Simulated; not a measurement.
# CHGeSi (quartet): PBE, r2SCAN, PBE0, B3LYP over vertical spin and charge gaps and displaced geometries, cc-pVDZ, part 2 of 3

Gaussian basis; cc-pVDZ, all electrons in the functionals. Earlier steps stand in the parts before.

**17. PBE0, charge 0, doublet**

File in.yaml:

```yaml
crystal:
  periodic: [false, false, false]
  atoms:
    - {symbol: C, position_ang: [0.000000, 0.201284, 2.951795]}
    - {symbol: Si, position_ang: [0.000000, -0.185302, 1.258644]}
    - {symbol: Ge, position_ang: [0.000000, 0.021187, -0.979275]}
    - {symbol: H, position_ang: [0.000000, 1.237918, 0.329124]}
basis:
  gaussian: {orbitals: cc-pVDZ}
magnetization: {spin_polarized: true, initial_magnetization: 1}
hamiltonian: {xc: {name: PBE0}}
output: {orbitals: {seedname: orbitals}}
```

Started as:

```sh
$ dft run in.yaml --threads 1 --pin off --events-out ev --progress --plain --max-ram 2393MiB
```

Output, shortened:

```text
Functional definition: PBE0
  name "PBE0"
  cite "Adamo & Barone, J. Chem. Phys. 110, 6158 (1999) doi:10.1063/1.478522"
  cite "Perdew, Burke & Ernzerhof, Phys. Rev. Lett. 77, 3865 (1996) doi:10.1103/PhysRevLett.77.3865"
  parent pbe
[...]
690 factors; integrals over basis functions are off by at most 1.3e-3 eV
[...]
mean field -65429.84820327 eV, -2404.5025715262 hartree, gradient 1.2e-5 eV, S^2 1.142093; 8 other end points of the search recorded, 0 dependent functions left out
reference -65429.84822325 eV, -2404.5025722605 hartree; 27, 26 occupied and 37, 38 virtual orbitals, 690 factors
Total energy: -65429.84822325 eV, -2404.5025722605 hartree
```

Run time: 18 s. Hardware: 1 thread of Arm Neoverse V1, shared host.

From the report: ⟨S²⟩ of the determinant 1.142 (pure doublet: 0.75).

From charge 0, quartet: -0.312 eV.

**18. PBE0, charge 0, sextet**

Changes to in.yaml since step 17:

```diff
@@ -9,3 +9,3 @@
   gaussian: {orbitals: cc-pVDZ}
-magnetization: {spin_polarized: true, initial_magnetization: 1}
+magnetization: {spin_polarized: true, initial_magnetization: 5}
 hamiltonian: {xc: {name: PBE0}}
```

The command is unchanged.

Output, shortened:

```text
Functional definition: PBE0
  name "PBE0"
  cite "Adamo & Barone, J. Chem. Phys. 110, 6158 (1999) doi:10.1063/1.478522"
  cite "Perdew, Burke & Ernzerhof, Phys. Rev. Lett. 77, 3865 (1996) doi:10.1103/PhysRevLett.77.3865"
  parent pbe
[...]
690 factors; integrals over basis functions are off by at most 1.3e-3 eV
[...]
mean field -65426.66846180 eV, -2404.3857181823 hartree, gradient 4.5e-6 eV, S^2 8.758284; 3 other end points of the search recorded, 0 dependent functions left out
reference -65426.66848555 eV, -2404.3857190552 hartree; 29, 24 occupied and 35, 40 virtual orbitals, 690 factors
Total energy: -65426.66848555 eV, -2404.3857190552 hartree
```

It took 7 s on 1 thread of Arm Neoverse V1, shared host.

From the report: ⟨S²⟩ of the determinant 8.758 (pure sextet: 8.75).

From charge 0, quartet: +2.868 eV.

**19. PBE0, charge 1, triplet**

Changes to in.yaml since step 18:

```diff
@@ -9,3 +9,4 @@
   gaussian: {orbitals: cc-pVDZ}
-magnetization: {spin_polarized: true, initial_magnetization: 5}
+total_charge: 1
+magnetization: {spin_polarized: true, initial_magnetization: 2}
 hamiltonian: {xc: {name: PBE0}}
```

Launched as before.

Output, shortened:

```text
Functional definition: PBE0
  name "PBE0"
  cite "Adamo & Barone, J. Chem. Phys. 110, 6158 (1999) doi:10.1063/1.478522"
  cite "Perdew, Burke & Ernzerhof, Phys. Rev. Lett. 77, 3865 (1996) doi:10.1103/PhysRevLett.77.3865"
  parent pbe
[...]
690 factors; integrals over basis functions are off by at most 1.3e-3 eV
[...]
mean field -65421.68559500 eV, -2404.2026012049 hartree, gradient 2.2e-5 eV, S^2 2.571347; 3 other end points of the search recorded, 0 dependent functions left out
reference -65421.68561863 eV, -2404.2026020733 hartree; 27, 25 occupied and 37, 39 virtual orbitals, 690 factors
Total energy: -65421.68561863 eV, -2404.2026020733 hartree
```

Wall time 9 s (1 thread of Arm Neoverse V1, shared host).

From the report: ⟨S²⟩ of the determinant 2.571 (pure triplet: 2.00). The determinant of PBE0 (⟨S²⟩ 2.57) is far from a pure spin state, so its energy mixes those of several spin states; that is harmless only where they are near-degenerate.

From charge 0, quartet: +7.851 eV.

**20. PBE0, charge 1, quintet**

Changes to in.yaml since step 19:

```diff
@@ -10,4 +10,4 @@
 total_charge: 1
-magnetization: {spin_polarized: true, initial_magnetization: 2}
+magnetization: {spin_polarized: true, initial_magnetization: 4}
 hamiltonian: {xc: {name: PBE0}}
-output: {orbitals: {seedname: orbitals}}
+output: {forces: true, orbitals: {seedname: orbitals}}
```

Launched as before.

Output:

```text
Functional definition: PBE0
  name "PBE0"
  cite "Adamo & Barone, J. Chem. Phys. 110, 6158 (1999) doi:10.1063/1.478522"
  cite "Perdew, Burke & Ernzerhof, Phys. Rev. Lett. 77, 3865 (1996) doi:10.1103/PhysRevLett.77.3865"
  parent pbe
  parameter a = 0.25
  parameter kappa = 0.804
  parameter beta = 0.06672455060314922
  exchange = (1 - a)*pbe_x(kappa = kappa, mu = beta*pi^2/3) + a*exact_x
  correlation = pbe_c(beta = beta)
690 factors; integrals over basis functions are off by at most 1.3e-3 eV
mean field evaluation 1: about -65411.7965 eV, gradient 3.3e1 eV
mean field evaluation 2: about -65344.0524 eV, gradient 7.7e1 eV
mean field evaluation 4: about -65420.7904 eV, gradient 4.6e0 eV
mean field evaluation 8: about -65421.0831 eV, gradient 7.2e-1 eV
mean field evaluation 16: about -65421.0985 eV, gradient 2.8e-3 eV
mean field -65421.09845890 eV, -2404.1810243514 hartree, gradient 7.5e-5 eV, S^2 6.014129; 0 other end points of the search recorded, 0 dependent functions left out
the calculation of the forces begins
reference -65421.09848326 eV, -2404.1810252467 hartree; 28, 24 occupied and 36, 40 virtual orbitals, 690 factors
Total energy: -65421.09848326 eV, -2404.1810252467 hartree
Atom 0 at     0.000000     0.201284     2.951795 Å, force     0.000000     0.516346     2.283653 eV/Å
Atom 1 at     0.000000    -0.185302     1.258644 Å, force    -0.000000    -0.593378    -1.287905 eV/Å
Atom 2 at     0.000000     0.021187    -0.979275 Å, force    -0.000000    -0.143109    -1.252729 eV/Å
Atom 3 at     0.000000     1.237918     0.329124 Å, force     0.000000     0.220141     0.256981 eV/Å
Dipole moment:    -0.000000    -0.019476     0.366359 e Å
```

It took 4.3 s on 1 thread of Arm Neoverse V1, shared host.

From the report: ⟨S²⟩ of the determinant 6.014 (pure quintet: 6.00).

From charge 0, quartet: +8.438 eV.

**21. PBE0, displaced geometry v1**

File in.yaml:

```yaml
crystal:
  periodic: [false, false, false]
  atoms:
    - {symbol: C, position_ang: [-0.029400, 0.177876, 2.989098]}
    - {symbol: Si, position_ang: [-0.030233, -0.224853, 1.284794]}
    - {symbol: Ge, position_ang: [0.017731, 0.040946, -0.995738]}
    - {symbol: H, position_ang: [-0.085046, 1.194863, 0.342463]}
basis:
  gaussian: {orbitals: cc-pVDZ}
magnetization: {spin_polarized: true, initial_magnetization: 3}
hamiltonian: {xc: {name: PBE0}}
output: {orbitals: {seedname: orbitals}}
```

The command is unchanged.

Output, shortened:

```text
Functional definition: PBE0
  name "PBE0"
  cite "Adamo & Barone, J. Chem. Phys. 110, 6158 (1999) doi:10.1063/1.478522"
  cite "Perdew, Burke & Ernzerhof, Phys. Rev. Lett. 77, 3865 (1996) doi:10.1103/PhysRevLett.77.3865"
  parent pbe
[...]
690 factors; integrals over basis functions are off by at most 1.3e-3 eV
[...]
mean field -65429.53370293 eV, -2404.4910138518 hartree, gradient 2.1e-5 eV, S^2 3.893433; 4 other end points of the search recorded, 0 dependent functions left out
reference -65429.53372467 eV, -2404.4910146506 hartree; 28, 25 occupied and 36, 39 virtual orbitals, 690 factors
Total energy: -65429.53372467 eV, -2404.4910146506 hartree
```

Run time: 6 s. Hardware: 1 thread of Arm Neoverse V1, shared host.

From the report: ⟨S²⟩ of the determinant 3.893 (pure quartet: 3.75).

From charge 0, quartet: +0.003 eV.

Orbitals, density, ELF and potential are computed afterwards from the orbital file.

Frontier orbitals at PBE0/cc-pVDZ (alpha spin), with the share of their density that lies nearest to each atom:

```
orbital  energy (eV)                      lies on
 HOMO-1        -7.48  C1 51 %; Ge3 20 %; Si2 15 %
   HOMO        -5.98  Ge3 66 %; C1 13 %; Si2 11 %
   LUMO        -1.88  Ge3 44 %; Si2 36 %; C1 13 %
```

ELF in a plane through or near 4 of the atoms.

Ten even steps from ' ' (0.00) to '@' (1.00):
```
                                                        
                                                        
                                                        
                    ..----::                            
                  ..**%%%%##--        ....              
            ......--%%@@@@@@++      ..::--::..          
        ..--------++@@@@@@@@##..  ::==****++==..        
      ..--++**++==++@@@@@@@@##::::--**######**--..      
    ..==**##++--::::**%%@@%%**::==**##****####==::      
    ::**%%**==::::::::++##++::..--##++::..**##++--..    
    --##%%++::**==**..::==..++**::++**::  **##++--..    
    --##%%++::##--++..--++::####==--%%****####++::      
    ::**%%**==::--::::++##::::--..--**********--..      
    ..==####++--::::==**%%##==::--============::        
      ..--****++++++++++##%%%%**++--..........          
        ..--========--==++####**==::                    
            ............::====--..                      
                        ..::::..                        
                                                        
                                                        
```
The map spans 9.4 Å across and 6.9 Å up, centred on the molecule. Atoms in the plane (x, y in Å): C1 (2.1, 0.0), Si2 (0.4, -0.5), Ge3 (-1.9, -0.4), H4 (-0.6, 0.9).

log10 of the density (e/Å³) in the same plane.

Ten even steps from ' ' (-4.0) to '@' (2.1):
```
                                                        
                                                        
              ......::::::........                      
          ......::::::::::::::................          
      ....::::::------====----::::::::--::::::....      
    ....::::------============----------------::....    
  ..::::------======++++**++++================--::::    
....::----====++++++++******++====++++++++++==----::..  
..::::--==++++++************++++++++********++==--::..  
..::----==++++######**********++******####**++==----..  
..::--====++**@@@@@@********%%%%##****####**++==----..  
..::--====++**@@@@@@******##%%@@##**********++==--::..  
..::----==++**######**++++**####**++++++++++==----::..  
....::--==++++******++++++++****++++++++======--::::    
  ..::::--====++++++====++++++++++======------::....    
  ..::::::----======================------::::....      
    ....::::::----------------------::::::....          
      ....::::::::::::::::----::::::::....              
          ..............::::::::......                  
                ..................                      
```
The map spans 9.4 Å across and 6.9 Å up, centred on the molecule. Atoms in the plane (x, y in Å): C1 (2.1, 0.0), Si2 (0.4, -0.5), Ge3 (-1.9, -0.4), H4 (-0.6, 0.9).

On the surface of density 0.002 e/bohr³ the electrostatic potential runs from -0.52 V near C1 to 1.23 V near Ge3.

The spin density lies nearest to C1 60 %; Ge3 24 %; Si2 12 % (both signs).

**22. PBE0, displaced geometry v2**

File in.yaml:

```yaml
crystal:
  periodic: [false, false, false]
  atoms:
    - {symbol: C, position_ang: [0.097117, 0.215278, 2.946561]}
    - {symbol: Si, position_ang: [-0.067757, -0.162934, 1.265004]}
    - {symbol: Ge, position_ang: [0.008863, 0.011131, -0.981096]}
    - {symbol: H, position_ang: [0.091972, 1.172592, 0.345518]}
basis:
  gaussian: {orbitals: cc-pVDZ}
magnetization: {spin_polarized: true, initial_magnetization: 3}
hamiltonian: {xc: {name: PBE0}}
output: {forces: true, orbitals: {seedname: orbitals}}
```

Same command.

Output:

```text
Functional definition: PBE0
  name "PBE0"
  cite "Adamo & Barone, J. Chem. Phys. 110, 6158 (1999) doi:10.1063/1.478522"
  cite "Perdew, Burke & Ernzerhof, Phys. Rev. Lett. 77, 3865 (1996) doi:10.1103/PhysRevLett.77.3865"
  parent pbe
  parameter a = 0.25
  parameter kappa = 0.804
  parameter beta = 0.06672455060314922
  exchange = (1 - a)*pbe_x(kappa = kappa, mu = beta*pi^2/3) + a*exact_x
  correlation = pbe_c(beta = beta)
690 factors; integrals over basis functions are off by at most 1.3e-3 eV
mean field evaluation 1: about -65422.2204 eV, gradient 3.0e1 eV
mean field evaluation 2: about -65345.0940 eV, gradient 8.3e1 eV
mean field evaluation 4: about -65428.8669 eV, gradient 7.4e0 eV
mean field evaluation 8: about -65429.4669 eV, gradient 5.7e-1 eV
mean field evaluation 16: about -65429.5024 eV, gradient 4.8e-3 eV
mean field evaluation 32: about -65429.3472 eV, gradient 7.2e-1 eV
mean field -65429.50238652 eV, -2404.4898629952 hartree, gradient 2.9e-5 eV, S^2 3.882611; 4 other end points of the search recorded, 0 dependent functions left out
the calculation of the forces begins
reference -65429.50240818 eV, -2404.4898637910 hartree; 28, 25 occupied and 36, 39 virtual orbitals, 690 factors
Total energy: -65429.50240818 eV, -2404.4898637910 hartree
Atom 0 at     0.097117     0.215278     2.946561 Å, force     0.054449     0.167503     0.635799 eV/Å
Atom 1 at    -0.067757    -0.162934     1.265004 Å, force    -0.117717    -0.731088    -0.277716 eV/Å
Atom 2 at     0.008863     0.011131    -0.981096 Å, force    -0.024761    -0.195052    -0.223838 eV/Å
Atom 3 at     0.091972     1.172592     0.345518 Å, force     0.088029     0.758638    -0.134246 eV/Å
Dipole moment:    -0.006464    -0.028530    -0.317381 e Å
```

Run time: 6.5 s. Hardware: 1 thread of Arm Neoverse V1, shared host.

From the report: ⟨S²⟩ of the determinant 3.883 (pure quartet: 3.75).

From charge 0, quartet: +0.034 eV.

Orbitals, density, ELF and potential are computed afterwards from the orbital file.

Frontier orbitals at PBE0/cc-pVDZ (alpha spin), with the share of their density that lies nearest to each atom:

```
orbital  energy (eV)                      lies on
   HOMO        -6.00  Ge3 64 %; C1 14 %; Si2 12 %
   LUMO        -1.73  Ge3 46 %; Si2 33 %; C1 12 %
```

ELF in a plane through or near 4 of the atoms.

Ten even steps from '0' (0.00) to '9' (1.00):
```
0000000000000000000000000000
0000000000000000000000000000
0000000000000000000000000000
0000000000122100000000000000
0000000001578630000010000000
0000011112799850001232100000
0001244434899971124665410000
0002466544899982246777631000
0025775322589962467668742000
0036864232257510375217752100
0047852666124156246226753100
0047852655135278338657752000
0036864232257322146666631000
0014775322468743344455420000
0001366554567886431111100000
0000134444346775320000000000
0000000111112443100000000000
0000000000001221000000000000
0000000000000000000000000000
0000000000000000000000000000
```
The map spans 9.3 Å across and 6.9 Å up, centred on the molecule. Atoms in the plane (x, y in Å): C1 (2.1, 0.0), Si2 (0.4, -0.5), Ge3 (-1.9, -0.4), H4 (-0.6, 0.8).

On the surface of density 0.002 e/bohr³ the electrostatic potential runs from -0.53 V near C1 to 1.26 V near Ge3.

The spin density lies nearest to C1 61 %; Ge3 23 %; Si2 12 % (both signs).

**23. B3LYP, charge 0, quartet**

File in.yaml:

```yaml
crystal:
  periodic: [false, false, false]
  atoms:
    - {symbol: C, position_ang: [0.000000, 0.201284, 2.951795]}
    - {symbol: Si, position_ang: [0.000000, -0.185302, 1.258644]}
    - {symbol: Ge, position_ang: [0.000000, 0.021187, -0.979275]}
    - {symbol: H, position_ang: [0.000000, 1.237918, 0.329124]}
basis:
  gaussian: {orbitals: cc-pVDZ}
magnetization: {spin_polarized: true, initial_magnetization: 3}
hamiltonian: {xc: {name: B3LYP}}
```

The command is unchanged.

Output, shortened:

```text
Functional definition: B3LYP
  name "B3LYP"
  cite "Stephens, Devlin, Chabalowski & Frisch, J. Phys. Chem. 98, 11623 (1994) doi:10.1021/j100096a001"
  cite "Becke, Phys. Rev. A 38, 3098 (1988) doi:10.1103/PhysRevA.38.3098"
  cite "Lee, Yang & Parr, Phys. Rev. B 37, 785 (1988) doi:10.1103/PhysRevB.37.785"
  cite "Vosko, Wilk & Nusair, Can. J. Phys. 58, 1200 (1980) doi:10.1139/p80-159"
[...]
690 factors; integrals over basis functions are off by at most 1.3e-3 eV
[...]
mean field -65442.94150789 eV, -2404.9837415958 hartree, gradient 1.6e-5 eV, S^2 3.838230; 5 other end points of the search recorded, 0 dependent functions left out
reference -65442.94170672 eV, -2404.9837489029 hartree; 28, 25 occupied and 36, 39 virtual orbitals, 690 factors
Total energy: -65442.94170672 eV, -2404.9837489029 hartree
```

Run time: 8.5 s. Hardware: 1 thread of Arm Neoverse V1, shared host.

From the report: ⟨S²⟩ of the determinant 3.838 (pure quartet: 3.75).

**24. B3LYP, charge 0, doublet**

Changes to in.yaml since step 23:

```diff
@@ -9,3 +9,3 @@
   gaussian: {orbitals: cc-pVDZ}
-magnetization: {spin_polarized: true, initial_magnetization: 3}
+magnetization: {spin_polarized: true, initial_magnetization: 1}
 hamiltonian: {xc: {name: B3LYP}}
```

Same command.

Output, shortened:

```text
Functional definition: B3LYP
  name "B3LYP"
  cite "Stephens, Devlin, Chabalowski & Frisch, J. Phys. Chem. 98, 11623 (1994) doi:10.1021/j100096a001"
  cite "Becke, Phys. Rev. A 38, 3098 (1988) doi:10.1103/PhysRevA.38.3098"
  cite "Lee, Yang & Parr, Phys. Rev. B 37, 785 (1988) doi:10.1103/PhysRevB.37.785"
  cite "Vosko, Wilk & Nusair, Can. J. Phys. 58, 1200 (1980) doi:10.1139/p80-159"
[...]
690 factors; integrals over basis functions are off by at most 1.3e-3 eV
[...]
mean field -65443.41304981 eV, -2405.0010704419 hartree, gradient 1.1e-5 eV, S^2 0.998316; 5 other end points of the search recorded, 0 dependent functions left out
reference -65443.41324268 eV, -2405.0010775297 hartree; 27, 26 occupied and 37, 38 virtual orbitals, 690 factors
Total energy: -65443.41324268 eV, -2405.0010775297 hartree
```

It took 7 s on 1 thread of Arm Neoverse V1, shared host.

From the report: ⟨S²⟩ of the determinant 0.998 (pure doublet: 0.75).

From charge 0, quartet: -0.472 eV.

**25. B3LYP, charge 0, sextet**

Changes to in.yaml since step 24:

```diff
@@ -9,3 +9,3 @@
   gaussian: {orbitals: cc-pVDZ}
-magnetization: {spin_polarized: true, initial_magnetization: 1}
+magnetization: {spin_polarized: true, initial_magnetization: 5}
 hamiltonian: {xc: {name: B3LYP}}
```

The command is unchanged.

Output, shortened:

```text
Functional definition: B3LYP
  name "B3LYP"
  cite "Stephens, Devlin, Chabalowski & Frisch, J. Phys. Chem. 98, 11623 (1994) doi:10.1021/j100096a001"
  cite "Becke, Phys. Rev. A 38, 3098 (1988) doi:10.1103/PhysRevA.38.3098"
  cite "Lee, Yang & Parr, Phys. Rev. B 37, 785 (1988) doi:10.1103/PhysRevB.37.785"
  cite "Vosko, Wilk & Nusair, Can. J. Phys. 58, 1200 (1980) doi:10.1139/p80-159"
[...]
690 factors; integrals over basis functions are off by at most 1.3e-3 eV
[...]
mean field -65439.96234164 eV, -2404.8742592556 hartree, gradient 1.1e-5 eV, S^2 8.756155; 6 other end points of the search recorded, 0 dependent functions left out
reference -65439.96254553 eV, -2404.8742667485 hartree; 29, 24 occupied and 35, 40 virtual orbitals, 690 factors
Total energy: -65439.96254553 eV, -2404.8742667485 hartree
```

It took 9 s on 1 thread of Arm Neoverse V1, shared host.

From the report: ⟨S²⟩ of the determinant 8.756 (pure sextet: 8.75).

From charge 0, quartet: +2.979 eV.

**26. B3LYP, charge 1, triplet**

Changes to in.yaml since step 25:

```diff
@@ -9,3 +9,4 @@
   gaussian: {orbitals: cc-pVDZ}
-magnetization: {spin_polarized: true, initial_magnetization: 5}
+total_charge: 1
+magnetization: {spin_polarized: true, initial_magnetization: 2}
 hamiltonian: {xc: {name: B3LYP}}
```

Same command.

Output, shortened:

```text
Functional definition: B3LYP
  name "B3LYP"
  cite "Stephens, Devlin, Chabalowski & Frisch, J. Phys. Chem. 98, 11623 (1994) doi:10.1021/j100096a001"
  cite "Becke, Phys. Rev. A 38, 3098 (1988) doi:10.1103/PhysRevA.38.3098"
  cite "Lee, Yang & Parr, Phys. Rev. B 37, 785 (1988) doi:10.1103/PhysRevB.37.785"
  cite "Vosko, Wilk & Nusair, Can. J. Phys. 58, 1200 (1980) doi:10.1139/p80-159"
[...]
690 factors; integrals over basis functions are off by at most 1.3e-3 eV
[...]
mean field -65435.13251608 eV, -2404.6967664401 hartree, gradient 3.7e-5 eV, S^2 2.453987; 7 other end points of the search recorded, 0 dependent functions left out
reference -65435.13272728 eV, -2404.6967742016 hartree; 27, 25 occupied and 37, 39 virtual orbitals, 690 factors
Total energy: -65435.13272728 eV, -2404.6967742016 hartree
```

Wall time 13 s (1 thread of Arm Neoverse V1, shared host).

From the report: ⟨S²⟩ of the determinant 2.454 (pure triplet: 2.00).

From charge 0, quartet: +7.809 eV.

**27. B3LYP, charge 1, quintet**

Changes to in.yaml since step 26:

```diff
@@ -10,3 +10,3 @@
 total_charge: 1
-magnetization: {spin_polarized: true, initial_magnetization: 2}
+magnetization: {spin_polarized: true, initial_magnetization: 4}
 hamiltonian: {xc: {name: B3LYP}}
```

The command is unchanged.

Output, shortened:

```text
Functional definition: B3LYP
  name "B3LYP"
  cite "Stephens, Devlin, Chabalowski & Frisch, J. Phys. Chem. 98, 11623 (1994) doi:10.1021/j100096a001"
  cite "Becke, Phys. Rev. A 38, 3098 (1988) doi:10.1103/PhysRevA.38.3098"
  cite "Lee, Yang & Parr, Phys. Rev. B 37, 785 (1988) doi:10.1103/PhysRevB.37.785"
  cite "Vosko, Wilk & Nusair, Can. J. Phys. 58, 1200 (1980) doi:10.1139/p80-159"
[...]
690 factors; integrals over basis functions are off by at most 1.3e-3 eV
[...]
mean field -65434.44011388 eV, -2404.6713211285 hartree, gradient 5.1e-5 eV, S^2 6.010880; 0 other end points of the search recorded, 0 dependent functions left out
reference -65434.44032212 eV, -2404.6713287814 hartree; 28, 24 occupied and 36, 40 virtual orbitals, 690 factors
Total energy: -65434.44032212 eV, -2404.6713287814 hartree
```

Wall time 3.4 s (1 thread of Arm Neoverse V1, shared host).

From the report: ⟨S²⟩ of the determinant 6.011 (pure quintet: 6.00).

From charge 0, quartet: +8.501 eV.

(Part 2 of 3 ends here.)
